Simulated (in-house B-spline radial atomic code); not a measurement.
# Am⁸⁵⁺: excited configurations

Wanted: excitation energies of Am⁸⁵⁺ as differences of total energies (ΔSCF).

The numbers are computed with in-house B-spline radial atomic code version 1 (Dirac-Hartree-Fock, average of configuration, Fermi nucleus, basis-set limit), except any that are marked as measured or tabulated.

## 1. The system

- element: americium (Z = 95)
- charge: +85
- electrons: 10
- configuration: [He] 2s2 2p6
- Hamiltonian: Dirac-Coulomb
- nucleus: Fermi, rms radius 5.905 fm

Outer shells as boxes (Hund's rule):

[He] 2s2 2p6
```
[He] core
2s [↑↓]
2p [↑↓][↑↓][↑↓]
```

Input settings:

```ini
Z = 95
electrons = 10.0
configuration = [He] 2s2 2p6
hamiltonian = dirac
method = hf
spin_polarised = False
nucleus = fermi
rms_radius = 5.9048
mass_number = 243
atomic_mass = 243.061379889
speed_of_light = 137.035999084
```

This reference run was done before. Its total energy is -19595.047250 hartree, and its levels are (the highest eight at most):

```csv
orbital,occupation,energy (eV),<r> (bohr)
1s1/2,2,-135036.8,0.01300
2s1/2,2,-32535.7,0.05303
2p1/2,2,-31815.2,0.04273
2p3/2,4,-27168.4,0.05290
```

## 2. Configuration [He] 2s2 2p5 3p1

The settings differ from step 1 so:

```diff
@@ -2,3 +2,3 @@
 electrons = 10.0
-configuration = [He] 2s2 2p6
+configuration = [He] 2s2 2p5 3p1
 hamiltonian = dirac
```

Results of the run (chosen fields of its result record, rounded):

```text
{
  "status": "converged",
  "iterations": 7,
  "energy [hartree]": {"total": -18994.313566, "kinetic": 25242.8764185, "nuclear": -45099.8450352, "coulomb": 1029.1982333, "exact_exchange": -166.543182588},
  "breit [hartree]": {"gaunt": 30.86201, "retardation": -2.502566, "frequency_dependence": -0.8119981},
  "qed [hartree]": {"self_energy": 36.48931, "uehling": -9.735807, "wichmann_kroll": 0.5371241},
  "total_with_corrections [hartree]": -18939.4441257,
  "orbitals [hartree, bohr; first row names the columns]": [
    ["name", "occ", "eps", "<r>"],
    ["1s1/2", 2.0, -4976.2231, 0.012996],
    ["2s1/2", 2.0, -1202.5516, 0.05289],
    ["2p1/2", 1.6667, -1178.5179, 0.04256],
    ["2p3/2", 3.3333, -1006.6328, 0.052669],
    ["3p1/2", 0.33333, -486.42938, 0.11965],
    ["3p3/2", 0.66667, -438.4901, 0.13457]
  ],
  "sum_r [bohr^k]": {"-1": 474.92, "1": 0.5078686, "2": 0.04188977},
  "energy_minus_base [hartree]": 600.733684,
  "energy_minus_base_with_corrections [hartree]": 598.633641
}
```

It took 0.4 s on 1 thread, shared host.

energy_minus_base is the energy less that of the reference run.

Radial density 4πr²n(r) and radial functions P(r) = rR(r):

```csv
r (bohr),4πr²n,2p3/2,3p3/2
0.000922,23.41,0.0214,0.0130
0.00128,35.29,0.0389,0.0236
0.00178,51.79,0.0706,0.0428
0.00247,72.99,0.1264,0.0764
0.00343,97.75,0.2237,0.1350
0.00476,122.0,0.3887,0.2339
0.00661,138.6,0.6603,0.3951
0.00917,140.1,1.0834,0.6423
0.0127,125.7,1.6952,0.9886
0.0177,108.7,2.5099,1.4176
0.0246,111.1,3.3923,1.7953
0.0341,129.9,4.0587,1.8546
0.0473,125.5,4.1206,1.2316
0.0657,77.48,3.3281,-0.2574
0.0913,29.71,1.9554,-2.0944
0.127,12.20,0.7363,-3.0178
0.176,4.846,0.1530,-2.2921
0.244,0.6804,0.0138,-0.9053
0.339,0.01850,0.0004,-0.1545
0.471,5.434e-05,0.0000,-0.0086
```

On the record's full grid the radial density has clear maxima near r = 0.0078, 0.040 bohr.

X-ray form factor of the spherical density:

```csv
sinθ/λ (1/Å),f (electrons)
0,10.000
0.1,9.997
0.2,9.988
0.3,9.972
0.4,9.951
0.6,9.890
0.8,9.807
1,9.703
1.4,9.437
1.8,9.110
2.5,8.442
4,6.913
6,5.120
```

## 3. Run with [He] 2s2 2p5 6p1

The settings differ from step 2 so:

```diff
@@ -2,3 +2,3 @@
 electrons = 10.0
-configuration = [He] 2s2 2p5 3p1
+configuration = [He] 2s2 2p5 6p1
 hamiltonian = dirac
```

From the record:

```text
{
  "status": "converged",
  "iterations": 7,
  "energy [hartree]": {"total": -18648.6459387, "kinetic": 24831.0865053, "nuclear": -44279.9749935, "coulomb": 965.153111529, "exact_exchange": -164.910562023},
  "breit [hartree]": {"gaunt": 30.16392, "retardation": -2.384021, "frequency_dependence": -0.7769847},
  "qed [hartree]": {"self_energy": 36.39211, "uehling": -9.727091, "wichmann_kroll": 0.5364678},
  "total_with_corrections [hartree]": -18594.4102726,
  "orbitals [hartree, bohr; first row names the columns]": [
    ["name", "occ", "eps", "<r>"],
    ["1s1/2", 2.0, -4984.3871, 0.012994],
    ["2s1/2", 2.0, -1209.1084, 0.052849],
    ["2p1/2", 1.6667, -1185.3288, 0.04253],
    ["2p3/2", 3.3333, -1013.1203, 0.052623],
    ["6p1/2", 0.33333, -112.54036, 0.55994],
    ["6p3/2", 0.66667, -106.92517, 0.59013]
  ],
  "sum_r [bohr^k]": {"-1": 466.2897, "1": 0.9580445, "2": 0.4007678},
  "energy_minus_base [hartree]": 946.401311,
  "energy_minus_base_with_corrections [hartree]": 943.667494
}
```

It took 0.4 s on 1 thread, shared host.

## 4. Configuration [He] 2s1 2p6 6f1

The settings differ from step 3 so:

```diff
@@ -2,3 +2,3 @@
 electrons = 10.0
-configuration = [He] 2s2 2p5 6p1
+configuration = [He] 2s1 2p6 6f1
 hamiltonian = dirac
```

From the record:

```text
{
  "status": "converged",
  "iterations": 7,
  "energy [hartree]": {"total": -18503.4089373, "kinetic": 24330.8157689, "nuclear": -43644.9578029, "coulomb": 971.633153517, "exact_exchange": -160.900056776},
  "breit [hartree]": {"gaunt": 30.72027, "retardation": -2.546377, "frequency_dependence": -0.9623722},
  "qed [hartree]": {"self_energy": 34.16349, "uehling": -9.085486, "wichmann_kroll": 0.5035553},
  "total_with_corrections [hartree]": -18450.5868905,
  "orbitals [hartree, bohr; first row names the columns]": [
    ["name", "occ", "eps", "<r>"],
    ["1s1/2", 2.0, -4983.0875, 0.013001],
    ["2s1/2", 1.0, -1210.2134, 0.052835],
    ["2p1/2", 2.0, -1183.7437, 0.042535],
    ["2p3/2", 4.0, -1011.2242, 0.052663],
    ["6f5/2", 0.42857, -104.23951, 0.54746],
    ["6f7/2", 0.57143, -103.65111, 0.55121]
  ],
  "sum_r [bohr^k]": {"-1": 459.5919, "1": 0.9241599, "2": 0.3648018},
  "energy_minus_base [hartree]": 1091.63831,
  "energy_minus_base_with_corrections [hartree]": 1087.49088
}
```

Wall time 0.56 s (1 thread, shared host).

## 5. [He] 2s2 2p5 6f1

The settings differ from step 4 so:

```diff
@@ -2,3 +2,3 @@
 electrons = 10.0
-configuration = [He] 2s1 2p6 6f1
+configuration = [He] 2s2 2p5 6f1
 hamiltonian = dirac
```

From the record:

```text
{
  "status": "converged",
  "iterations": 7,
  "energy [hartree]": {"total": -18643.7530094, "kinetic": 24817.4325631, "nuclear": -44261.5453121, "coulomb": 965.142864146, "exact_exchange": -164.78312455},
  "breit [hartree]": {"gaunt": 30.08126, "retardation": -2.369042, "frequency_dependence": -0.7722442},
  "qed [hartree]": {"self_energy": 36.37899, "uehling": -9.725761, "wichmann_kroll": 0.5363701},
  "total_with_corrections [hartree]": -18589.5921027,
  "orbitals [hartree, bohr; first row names the columns]": [
    ["name", "occ", "eps", "<r>"],
    ["1s1/2", 2.0, -4984.5159, 0.012994],
    ["2s1/2", 2.0, -1209.0494, 0.052846],
    ["2p1/2", 1.6667, -1185.301, 0.042527],
    ["2p3/2", 3.3333, -1013.0571, 0.052619],
    ["6f5/2", 0.42857, -104.24069, 0.54745],
    ["6f7/2", 0.57143, -103.65134, 0.55121]
  ],
  "sum_r [bohr^k]": {"-1": 466.0957, "1": 0.9275522, "2": 0.365138},
  "energy_minus_base [hartree]": 951.294241,
  "energy_minus_base_with_corrections [hartree]": 948.485664
}
```

Run time: 0.53 s. Hardware: 1 thread, shared host.

## 6. [He] 2s2 2p5 6d1

The settings differ from step 5 so:

```diff
@@ -2,3 +2,3 @@
 electrons = 10.0
-configuration = [He] 2s2 2p5 6f1
+configuration = [He] 2s2 2p5 6d1
 hamiltonian = dirac
```

From the record:

```text
{
  "status": "converged",
  "iterations": 7,
  "energy [hartree]": {"total": -18645.0776933, "kinetic": 24820.4752026, "nuclear": -44265.8674496, "coulomb": 965.225800496, "exact_exchange": -164.91124684},
  "breit [hartree]": {"gaunt": 30.11011, "retardation": -2.376323, "frequency_dependence": -0.7724972},
  "qed [hartree]": {"self_energy": 36.38062, "uehling": -9.725592, "wichmann_kroll": 0.5363613},
  "total_with_corrections [hartree]": -18590.8937195,
  "orbitals [hartree, bohr; first row names the columns]": [
    ["name", "occ", "eps", "<r>"],
    ["1s1/2", 2.0, -4984.4693, 0.012994],
    ["2s1/2", 2.0, -1209.0738, 0.052848],
    ["2p1/2", 1.6667, -1185.3054, 0.042529],
    ["2p3/2", 3.3333, -1013.0818, 0.052622],
    ["6d3/2", 0.4, -106.02562, 0.57179],
    ["6d5/2", 0.6, -104.69732, 0.57971]
  ],
  "sum_r [bohr^k]": {"-1": 466.1412, "1": 0.954515, "2": 0.3981463},
  "energy_minus_base [hartree]": 949.969557,
  "energy_minus_base_with_corrections [hartree]": 947.184047
}
```

Wall time 0.56 s (1 thread, shared host).

## 7. Energies above the reference

| net move | configuration | energy above the reference (eV) | with Breit, QED, recoil (eV) | largest <r> (bohr) |
| --- | --- | --- | --- | --- |
| 2p → 3p | [He] 2s2 2p5 3p1 | 16346.8 | 16289.7 | 0.135 |
| 2p → 6p | [He] 2s2 2p5 6p1 | 25752.9 | 25678.5 | 0.590 |
| 2p → 6d | [He] 2s2 2p5 6d1 | 25850.0 | 25774.2 | 0.580 |
| 2p → 6f | [He] 2s2 2p5 6f1 | 25886.0 | 25809.6 | 0.551 |
| 2s → 6f | [He] 2s1 2p6 6f1 | 29705.0 | 29592.1 | 0.551 |

Quantum defects of the promoted electron, δ = n − ζ/√(−2ε) with ζ = 86 and ε its orbital energy in hartree:

| promotion | δ |
| --- | --- |
| 2p → 3p | 0.147 |
| 2p → 6p | 0.170 |
| 2p → 6d | 0.072 |
| 2p → 6f | 0.034 |
| 2s → 6f | 0.034 |

What this shows: At the bottom stands 2p → 3p (16346.8 eV), at the top 2s → 6f (29705.0 eV). 1 of them lies more than 2 % above the ionisation threshold that Koopmans' theorem gives (27168.4 eV), where such states can decay by emitting an electron. Of those tabulated, the defect is largest for 6p (0.17) and least for 6f (0.03). Two partly filled shells share a symmetry and can mix in the average, which may lower the energy, for: 2p → 3p; 2p → 6p. These are averages over configurations, without correlation, not spectroscopic levels.
